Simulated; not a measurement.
**CrC (triplet): B2PLYP, RPA-PBE over vertical spin and charge gaps, def2-TZVPP**

How well do these functionals follow the top wave-function level for CrC (triplet) over vertical spin and charge gaps?

The runs use an electronic-structure code, Gaussian basis; def2-TZVPP, all electrons in the functionals, frozen cores in the correlation of double hybrids and RPA.

The runs, in order: B2PLYP, RPA-PBE, at charge 0, triplet; charge 0, singlet; charge 0, quintet; charge 1, doublet; charge 1, quartet.

12 further runs of the same task are left out: 6 for a known fault of the program, 6 set aside as unsound or not needed.

**1. What is computed**

The geometry is a PBE0/def2-TZVP stationary point (not a proven minimum).

2 atoms, charge 0, spin multiplicity 3.

Atoms are counted from 1 here; the program's logs count them from 0.

Bond lengths: Cr1–C2 1.686 Å.

Coordinates:

| atom | x (Å) | y (Å) | z (Å) |
| --- | --- | --- | --- |
| Cr1 | 0.0000 | 0.0000 | 0.0000 |
| C2 | 0.0000 | 0.0000 | 1.6856 |

No dispersion term is added.

The geometry shown and the zero of energy belong to the point charge 0, triplet. The yardstick, UCCSD(T), and other wave-function levels (R restricted, U unrestricted, valence and pair active spaces) come from earlier runs.

**2. B2PLYP, charge 0, triplet**

Input file in.yaml:

```yaml
crystal:
  periodic: [false, false, false]
  atoms:
    - {symbol: Cr, position_ang: [0.000000, 0.000000, 0.000000]}
    - {symbol: C, position_ang: [0.000000, 0.000000, 1.685600]}
basis:
  gaussian: {orbitals: def2-TZVPP}
magnetization: {spin_polarized: true, initial_magnetization: 2}
hamiltonian: {xc: {name: B2PLYP}}
correlation: {electrons: outside_noble_gas}
```

Launch:

```sh
$ dft run in.yaml --threads 2 --pin off --events-out ev --progress --plain --max-ram 16896MiB --backend cuda --devices 0, --max-vram 18GiB
```

The program printed:

```text
Functional definition: B2PLYP
  name "B2PLYP"
  cite "Grimme, J. Chem. Phys. 124, 034108 (2006) doi:10.1063/1.2148954"
  cite "Becke, Phys. Rev. A 38, 3098 (1988) doi:10.1103/PhysRevA.38.3098"
  cite "Lee, Yang & Parr, Phys. Rev. B 37, 785 (1988) doi:10.1103/PhysRevB.37.785"
  parameter a = 0.53
  parameter c = 0.27
  exchange = (1 - a)*b88_x + a*exact_x
  correlation = (1 - c)*lyp_c + c*(mp2_os + mp2_ss)
654 factors; integrals over basis functions are off by at most 1.1e-3 eV
mean field evaluation 1: about -29435.2642 eV, gradient 3.5e1 eV
mean field evaluation 2: about -29435.3594 eV, gradient 3.5e1 eV
mean field evaluation 4: about -29436.9825 eV, gradient 3.2e1 eV
mean field evaluation 8: about -29439.6250 eV, gradient 1.7e0 eV
mean field evaluation 16: about -29442.1733 eV, gradient 2.4e-1 eV
mean field evaluation 32: about -29403.9660 eV, gradient 1.3e2 eV
mean field evaluation 64: about -29442.1748 eV, gradient 7.7e-5 eV
mean field evaluation 96: about -29441.3824 eV, gradient 1.9e-3 eV
mean field evaluation 128: about -29441.3824 eV, gradient 4.4e-6 eV
mean field evaluation 160: about -29441.4006 eV, gradient 4.0e0 eV
mean field evaluation 192: about -29439.0927 eV, gradient 7.8e-1 eV
mean field evaluation 224: about -29435.1701 eV, gradient 1.5e1 eV
mean field evaluation 256: about -29438.8887 eV, gradient 8.7e0 eV
mean field -29442.17478211 eV, -1081.9799666197 hartree, gradient 2.9e-6 eV, S^2 4.097590; 14 other end points of the search recorded, 0 dependent functions left out
10 core orbitals not correlated: weight in the atoms' cores, before any rotation towards them, 0.997 or more for the frozen orbitals, at most 0.002 for the correlated occupied ones
reference -29442.17489928 eV, -1081.9799709257 hartree; 6, 4 occupied and 79, 81 virtual orbitals, 654 factors
second order -9.56395214 eV of doubles, -0.00000000 eV of singles
Total energy: -29444.75716636 eV, -1082.0748674905 hartree
```

It took 9 s on 1 × H100 (card shared with other runs) with 2 threads of AMD EPYC 7R13, shared host; peak host memory 0.81 GiB.

From the report: ⟨S²⟩ of the determinant 4.098 (pure triplet: 2.00). The determinant is far from a pure spin state, so its energy mixes those of several spin states (harmless only where they are near-degenerate, as at dissociation).

**3. B2PLYP, charge 0, singlet**

in.yaml: that of step 2 with these lines changed.

```diff
@@ -7,3 +7,3 @@
   gaussian: {orbitals: def2-TZVPP}
-magnetization: {spin_polarized: true, initial_magnetization: 2}
+magnetization: {spin_polarized: true, initial_magnetization: 0}
 hamiltonian: {xc: {name: B2PLYP}}
```

Launch:

```sh
$ dft run in.yaml --threads 1 --pin off --events-out ev --progress --plain --max-ram 2816MiB --backend cpu
```

The program printed:

```text
Functional definition: B2PLYP
  name "B2PLYP"
  cite "Grimme, J. Chem. Phys. 124, 034108 (2006) doi:10.1063/1.2148954"
  cite "Becke, Phys. Rev. A 38, 3098 (1988) doi:10.1103/PhysRevA.38.3098"
  cite "Lee, Yang & Parr, Phys. Rev. B 37, 785 (1988) doi:10.1103/PhysRevB.37.785"
  parameter a = 0.53
  parameter c = 0.27
  exchange = (1 - a)*b88_x + a*exact_x
  correlation = (1 - c)*lyp_c + c*(mp2_os + mp2_ss)
654 factors; integrals over basis functions are off by at most 1.1e-3 eV
mean field evaluation 1: about -29434.2350 eV, gradient 3.5e1 eV
mean field evaluation 2: about -29434.3292 eV, gradient 3.4e1 eV
mean field evaluation 4: about -29435.3514 eV, gradient 3.4e1 eV
mean field evaluation 8: about -29438.6968 eV, gradient 3.3e-1 eV
mean field evaluation 16: about -29438.7086 eV, gradient 7.2e-3 eV
mean field evaluation 32: about -29438.7086 eV, gradient 8.4e-6 eV
mean field evaluation 64: about -29441.1263 eV, gradient 2.8e-6 eV
mean field evaluation 96: about -29440.1270 eV, gradient 9.9e-3 eV
mean field evaluation 128: about -29440.9877 eV, gradient 7.7e-4 eV
mean field evaluation 160: about -29440.8465 eV, gradient 2.5e0 eV
mean field evaluation 192: about -29440.9877 eV, gradient 8.2e-5 eV
mean field evaluation 224: about -29440.8371 eV, gradient 6.9e0 eV
mean field evaluation 256: about -29438.4119 eV, gradient 4.3e0 eV
mean field evaluation 288: about -29438.4748 eV, gradient 3.4e0 eV
mean field evaluation 320: about -29438.1738 eV, gradient 1.9e-2 eV
mean field evaluation 352: about -29439.9324 eV, gradient 8.9e-1 eV
mean field evaluation 384: about -29438.7908 eV, gradient 1.2e0 eV
mean field evaluation 416: about -29441.1171 eV, gradient 3.5e-1 eV
mean field evaluation 448: about -29441.1223 eV, gradient 3.3e-1 eV
mean field evaluation 480: about -29440.9617 eV, gradient 7.7e-1 eV
mean field evaluation 512: about -29441.1245 eV, gradient 1.6e-1 eV
mean field evaluation 544: about -29438.4480 eV, gradient 8.0e-1 eV
mean field -29441.12632442 eV, -1081.9414365101 hartree, gradient 2.8e-6 eV, S^2 3.126834; 25 other end points of the search recorded, 0 dependent functions left out
10 core orbitals not correlated: weight in the atoms' cores, before any rotation towards them, 0.998 or more for the frozen orbitals, at most 0.001 for the correlated occupied ones
reference -29441.12643854 eV, -1081.9414407040 hartree; 5, 5 occupied and 80, 80 virtual orbitals, 654 factors
second order -9.32446152 eV of doubles, -0.00000000 eV of singles
Total energy: -29443.64404315 eV, -1082.0339609669 hartree
```

It took 1.7 min on 1 thread of AMD EPYC 7R13, shared host; peak memory 0.29 GiB.

From the report: ⟨S²⟩ of the determinant 3.127 (pure singlet: 0.00). The determinant is far from a pure spin state, so its energy mixes those of several spin states (harmless only where they are near-degenerate, as at dissociation).

From charge 0, triplet: +25.7 kcal/mol.

**4. B2PLYP, charge 0, quintet**

in.yaml: that of step 3 with these lines changed.

```diff
@@ -7,3 +7,3 @@
   gaussian: {orbitals: def2-TZVPP}
-magnetization: {spin_polarized: true, initial_magnetization: 0}
+magnetization: {spin_polarized: true, initial_magnetization: 4}
 hamiltonian: {xc: {name: B2PLYP}}
```

Launch:

```sh
$ dft run in.yaml --threads 2 --pin off --events-out ev --progress --plain --max-ram 16896MiB --backend cuda --devices 0, --max-vram 18GiB
```

The program printed:

```text
Functional definition: B2PLYP
  name "B2PLYP"
  cite "Grimme, J. Chem. Phys. 124, 034108 (2006) doi:10.1063/1.2148954"
  cite "Becke, Phys. Rev. A 38, 3098 (1988) doi:10.1103/PhysRevA.38.3098"
  cite "Lee, Yang & Parr, Phys. Rev. B 37, 785 (1988) doi:10.1103/PhysRevB.37.785"
  parameter a = 0.53
  parameter c = 0.27
  exchange = (1 - a)*b88_x + a*exact_x
  correlation = (1 - c)*lyp_c + c*(mp2_os + mp2_ss)
654 factors; integrals over basis functions are off by at most 1.1e-3 eV
mean field evaluation 1: about -29437.2272 eV, gradient 3.1e1 eV
mean field evaluation 2: about -29437.3181 eV, gradient 3.1e1 eV
mean field evaluation 4: about -29437.6597 eV, gradient 2.8e1 eV
mean field evaluation 8: about -29440.3446 eV, gradient 1.4e0 eV
mean field evaluation 16: about -29441.9716 eV, gradient 1.7e-2 eV
mean field evaluation 32: about -29403.8339 eV, gradient 1.3e2 eV
mean field evaluation 64: about -29441.3712 eV, gradient 1.1e-4 eV
mean field evaluation 96: about -29439.8080 eV, gradient 6.4e-2 eV
mean field evaluation 128: about -29441.3498 eV, gradient 5.7e-1 eV
mean field evaluation 160: about -29441.3712 eV, gradient 2.1e-3 eV
mean field evaluation 192: about -29439.8082 eV, gradient 4.7e-3 eV
mean field evaluation 224: about -29441.9716 eV, gradient 1.6e-5 eV
mean field evaluation 256: about -29441.3712 eV, gradient 5.8e-5 eV
mean field evaluation 288: about -29439.7021 eV, gradient 8.7e0 eV
mean field evaluation 320: about -29440.6818 eV, gradient 5.4e-1 eV
mean field evaluation 352: about -29438.7280 eV, gradient 1.2e1 eV
mean field evaluation 384: about -29436.8031 eV, gradient 7.5e0 eV
mean field -29441.97160988 eV, -1081.9725001779 hartree, gradient 3.6e-6 eV, S^2 7.263867; 14 other end points of the search recorded, 0 dependent functions left out
10 core orbitals not correlated: weight in the atoms' cores, before any rotation towards them, 0.998 or more for the frozen orbitals, at most 0.001 for the correlated occupied ones
reference -29441.97172836 eV, -1081.9725045320 hartree; 7, 3 occupied and 78, 82 virtual orbitals, 654 factors
second order -8.86988014 eV of doubles, -0.00000000 eV of singles
Total energy: -29444.36659600 eV, -1082.0605142944 hartree
```

Wall time 31 s (1 × H100 (card shared with other runs) with 2 threads of AMD EPYC 7R13, shared host); peak host memory 0.82 GiB.

From the report: ⟨S²⟩ of the determinant 7.264 (pure quintet: 6.00). The determinant is far from a pure spin state, so its energy mixes those of several spin states (harmless only where they are near-degenerate, as at dissociation).

From charge 0, triplet: +9.0 kcal/mol.

**5. B2PLYP, charge 1, doublet**

in.yaml: that of step 4 with these lines changed.

```diff
@@ -7,3 +7,4 @@
   gaussian: {orbitals: def2-TZVPP}
-magnetization: {spin_polarized: true, initial_magnetization: 4}
+total_charge: 1
+magnetization: {spin_polarized: true, initial_magnetization: 1}
 hamiltonian: {xc: {name: B2PLYP}}
```

Same command.

The program printed:

```text
Functional definition: B2PLYP
  name "B2PLYP"
  cite "Grimme, J. Chem. Phys. 124, 034108 (2006) doi:10.1063/1.2148954"
  cite "Becke, Phys. Rev. A 38, 3098 (1988) doi:10.1103/PhysRevA.38.3098"
  cite "Lee, Yang & Parr, Phys. Rev. B 37, 785 (1988) doi:10.1103/PhysRevB.37.785"
  parameter a = 0.53
  parameter c = 0.27
  exchange = (1 - a)*b88_x + a*exact_x
  correlation = (1 - c)*lyp_c + c*(mp2_os + mp2_ss)
654 factors; integrals over basis functions are off by at most 1.1e-3 eV
mean field evaluation 1: about -29419.7910 eV, gradient 7.1e1 eV
mean field evaluation 2: about -29419.8875 eV, gradient 7.1e1 eV
mean field evaluation 4: about -29416.6922 eV, gradient 6.4e1 eV
mean field evaluation 8: about -29432.6553 eV, gradient 2.0e0 eV
mean field evaluation 16: about -29434.3386 eV, gradient 1.2e0 eV
mean field evaluation 32: about -29434.7246 eV, gradient 2.9e-2 eV
mean field evaluation 64: about -29434.4039 eV, gradient 2.5e-1 eV
mean field evaluation 96: about -29434.4067 eV, gradient 1.6e-2 eV
mean field evaluation 128: about -29432.8776 eV, gradient 8.3e0 eV
mean field evaluation 160: about -29433.1112 eV, gradient 9.8e-2 eV
mean field evaluation 192: about -29434.7246 eV, gradient 1.3e-2 eV
mean field evaluation 224: about -29432.1429 eV, gradient 9.7e-1 eV
mean field evaluation 256: about -29434.6964 eV, gradient 2.6e0 eV
mean field evaluation 288: about -29432.1428 eV, gradient 9.8e-1 eV
mean field -29434.72466794 eV, -1081.7061799738 hartree, gradient 1.1e-6 eV, S^2 3.082369; 17 other end points of the search recorded, 0 dependent functions left out
10 core orbitals not correlated: weight in the atoms' cores, before any rotation towards them, 0.998 or more for the frozen orbitals, at most 0.001 for the correlated occupied ones
reference -29434.72478223 eV, -1081.7061841737 hartree; 5, 4 occupied and 80, 81 virtual orbitals, 654 factors
second order -7.75995237 eV of doubles, -0.00000000 eV of singles
Total energy: -29436.81996936 eV, -1081.7831808809 hartree
```

It took 14 s on 1 × H100 (card shared with other runs) with 2 threads of AMD EPYC 7R13, shared host; peak host memory 0.81 GiB.

From the report: ⟨S²⟩ of the determinant 3.082 (pure doublet: 0.75). The determinant is far from a pure spin state, so its energy mixes those of several spin states (harmless only where they are near-degenerate, as at dissociation).

From charge 0, triplet: +183.0 kcal/mol.

**6. B2PLYP, charge 1, quartet**

in.yaml: that of step 5 with these lines changed.

```diff
@@ -8,3 +8,3 @@
 total_charge: 1
-magnetization: {spin_polarized: true, initial_magnetization: 1}
+magnetization: {spin_polarized: true, initial_magnetization: 3}
 hamiltonian: {xc: {name: B2PLYP}}
```

Launched as before.

The program printed:

```text
Functional definition: B2PLYP
  name "B2PLYP"
  cite "Grimme, J. Chem. Phys. 124, 034108 (2006) doi:10.1063/1.2148954"
  cite "Becke, Phys. Rev. A 38, 3098 (1988) doi:10.1103/PhysRevA.38.3098"
  cite "Lee, Yang & Parr, Phys. Rev. B 37, 785 (1988) doi:10.1103/PhysRevB.37.785"
  parameter a = 0.53
  parameter c = 0.27
  exchange = (1 - a)*b88_x + a*exact_x
  correlation = (1 - c)*lyp_c + c*(mp2_os + mp2_ss)
654 factors; integrals over basis functions are off by at most 1.1e-3 eV
mean field evaluation 1: about -29412.4296 eV, gradient 8.9e1 eV
mean field evaluation 2: about -29412.5315 eV, gradient 8.9e1 eV
mean field evaluation 4: about -29409.7359 eV, gradient 8.1e1 eV
mean field evaluation 8: about -29433.8626 eV, gradient 3.9e0 eV
mean field evaluation 16: about -29434.8960 eV, gradient 1.1e-1 eV
mean field evaluation 32: about -29398.0454 eV, gradient 1.3e2 eV
mean field evaluation 64: about -29434.6236 eV, gradient 1.5e-4 eV
mean field evaluation 96: about -29434.6236 eV, gradient 7.0e-3 eV
mean field evaluation 128: about -29434.6211 eV, gradient 7.3e-2 eV
mean field evaluation 160: about -29432.3106 eV, gradient 5.0e-3 eV
mean field evaluation 192: about -29434.8966 eV, gradient 2.2e-3 eV
mean field evaluation 224: about -29434.8940 eV, gradient 1.2e-1 eV
mean field evaluation 256: about -29433.2937 eV, gradient 5.4e-1 eV
mean field evaluation 288: about -29429.0858 eV, gradient 2.8e0 eV
mean field -29434.89656434 eV, -1081.7124970500 hartree, gradient 2.4e-6 eV, S^2 5.056950; 11 other end points of the search recorded, 0 dependent functions left out
10 core orbitals not correlated: weight in the atoms' cores, before any rotation towards them, 0.998 or more for the frozen orbitals, at most 0.002 for the correlated occupied ones
reference -29434.89667928 eV, -1081.7125012739 hartree; 6, 3 occupied and 79, 82 virtual orbitals, 654 factors
second order -8.11177756 eV of doubles, -0.00000000 eV of singles
Total energy: -29437.08685922 eV, -1081.7929889022 hartree
```

It took 20 s on 1 × H100 (card shared with other runs) with 2 threads of AMD EPYC 7R13, shared host; peak host memory 0.81 GiB.

From the report: ⟨S²⟩ of the determinant 5.057 (pure quartet: 3.75). The determinant is far from a pure spin state, so its energy mixes those of several spin states (harmless only where they are near-degenerate, as at dissociation).

From charge 0, triplet: +176.9 kcal/mol.

**7. RPA-PBE, charge 0, triplet**

Input file in.yaml:

```yaml
crystal:
  periodic: [false, false, false]
  atoms:
    - {symbol: Cr, position_ang: [0.000000, 0.000000, 0.000000]}
    - {symbol: C, position_ang: [0.000000, 0.000000, 1.685600]}
basis:
  gaussian: {orbitals: def2-TZVPP}
magnetization: {spin_polarized: true, initial_magnetization: 2}
hamiltonian: {xc: {name: PBE}}
correlation: {method: rpa, electrons: outside_noble_gas}
```

Same command.

The program printed:

```text
Functional definition: PBE
  name "PBE"
  cite "Perdew, Burke & Ernzerhof, Phys. Rev. Lett. 77, 3865 (1996) doi:10.1103/PhysRevLett.77.3865"
  parent pbe
  parameter kappa = 0.804
  parameter beta = 0.06672455060314922
  exchange = pbe_x(kappa = kappa, mu = beta*pi^2/3)
  correlation = pbe_c(beta = beta)
654 factors; integrals over basis functions are off by at most 1.1e-3 eV
mean field evaluation 1: about -29435.6730 eV, gradient 5.8e1 eV
mean field evaluation 2: about -29435.6716 eV, gradient 5.8e1 eV
mean field evaluation 4: about -29400.6361 eV, gradient 1.2e2 eV
mean field evaluation 8: about -29446.2953 eV, gradient 3.5e-1 eV
mean field evaluation 16: about -29446.3001 eV, gradient 6.3e-7 eV
mean field evaluation 32: about -29414.6415 eV, gradient 3.9e1 eV
mean field evaluation 64: about -29420.9737 eV, gradient 1.2e2 eV
mean field evaluation 96: about -29446.2952 eV, gradient 1.1e0 eV
mean field evaluation 128: about -29444.0045 eV, gradient 1.9e1 eV
mean field evaluation 160: about -29446.2724 eV, gradient 1.4e0 eV
mean field evaluation 192: about -29446.2812 eV, gradient 1.1e0 eV
mean field evaluation 224: about -29446.3000 eV, gradient 2.0e-1 eV
mean field evaluation 256: about -29438.7264 eV, gradient 2.6e1 eV
mean field evaluation 288: about -29446.2976 eV, gradient 3.3e-1 eV
mean field evaluation 320: about -29443.1256 eV, gradient 5.2e0 eV
mean field evaluation 352: about -29445.6565 eV, gradient 1.4e-2 eV
mean field evaluation 384: about -29430.6894 eV, gradient 3.2e1 eV
mean field -29446.30011779 eV, -1082.1315699098 hartree, gradient 6.5e-7 eV, S^2 2.767075; 23 other end points of the search recorded, 0 dependent functions left out
10 core orbitals not correlated: weight in the atoms' cores, before any rotation towards them, 0.999 or more for the frozen orbitals, at most 0.001 for the correlated occupied ones
reference -29411.55238812 eV, -1080.8546143972 hartree; 6, 4 occupied and 79, 81 virtual orbitals, 654 factors
Total energy: -29427.84247613 eV, -1081.4532640898 hartree
```

Run time: 13 s. Hardware: 1 × H100 (card shared with other runs) with 2 threads of AMD EPYC 7R13, shared host; peak host memory 0.92 GiB.

From the report: ⟨S²⟩ of the determinant 2.767 (pure triplet: 2.00). The determinant is far from a pure spin state, so its energy mixes those of several spin states (harmless only where they are near-degenerate, as at dissociation).

**8. RPA-PBE, charge 0, singlet**

in.yaml: that of step 7 with these lines changed.

```diff
@@ -7,3 +7,3 @@
   gaussian: {orbitals: def2-TZVPP}
-magnetization: {spin_polarized: true, initial_magnetization: 2}
+magnetization: {spin_polarized: true, initial_magnetization: 0}
 hamiltonian: {xc: {name: PBE}}
```

Launch:

```sh
$ dft run in.yaml --threads 1 --pin off --events-out ev --progress --plain --max-ram 2816MiB --backend cpu
```

The program printed:

```text
Functional definition: PBE
  name "PBE"
  cite "Perdew, Burke & Ernzerhof, Phys. Rev. Lett. 77, 3865 (1996) doi:10.1103/PhysRevLett.77.3865"
  parent pbe
  parameter kappa = 0.804
  parameter beta = 0.06672455060314922
  exchange = pbe_x(kappa = kappa, mu = beta*pi^2/3)
  correlation = pbe_c(beta = beta)
654 factors; integrals over basis functions are off by at most 1.1e-3 eV
mean field evaluation 1: about -29434.5896 eV, gradient 5.8e1 eV
mean field evaluation 2: about -29434.5869 eV, gradient 5.8e1 eV
mean field evaluation 4: about -29399.7902 eV, gradient 1.2e2 eV
mean field evaluation 8: about -29444.8507 eV, gradient 4.5e-1 eV
mean field evaluation 16: about -29444.8705 eV, gradient 7.2e-1 eV
mean field evaluation 32: about -29445.6795 eV, gradient 2.3e-6 eV
mean field evaluation 64: about -29445.2996 eV, gradient 3.3e-3 eV
mean field evaluation 96: about -29445.2959 eV, gradient 4.5e-1 eV
mean field evaluation 128: about -29445.2996 eV, gradient 3.3e-4 eV
mean field evaluation 160: about -29445.6723 eV, gradient 9.3e-1 eV
mean field evaluation 192: about -29445.6650 eV, gradient 9.0e-1 eV
mean field evaluation 224: about -29445.2276 eV, gradient 4.6e0 eV
mean field -29445.67947385 eV, -1082.1087616657 hartree, gradient 2.3e-6 eV, S^2 1.097307; 10 other end points of the search recorded, 0 dependent functions left out
10 core orbitals not correlated: weight in the atoms' cores, before any rotation towards them, 0.999 or more for the frozen orbitals, at most 0.001 for the correlated occupied ones
reference -29408.71874256 eV, -1080.7504798434 hartree; 5, 5 occupied and 80, 80 virtual orbitals, 654 factors
Total energy: -29427.34798928 eV, -1081.4350920331 hartree
```

It took 30 s on 1 thread of AMD EPYC 7R13, shared host.

From the report: ⟨S²⟩ of the determinant 1.097 (pure singlet: 0.00). The determinant is far from a pure spin state, so its energy mixes those of several spin states (harmless only where they are near-degenerate, as at dissociation).

From charge 0, triplet: +11.4 kcal/mol.

(Part 1 of 2 ends here.)
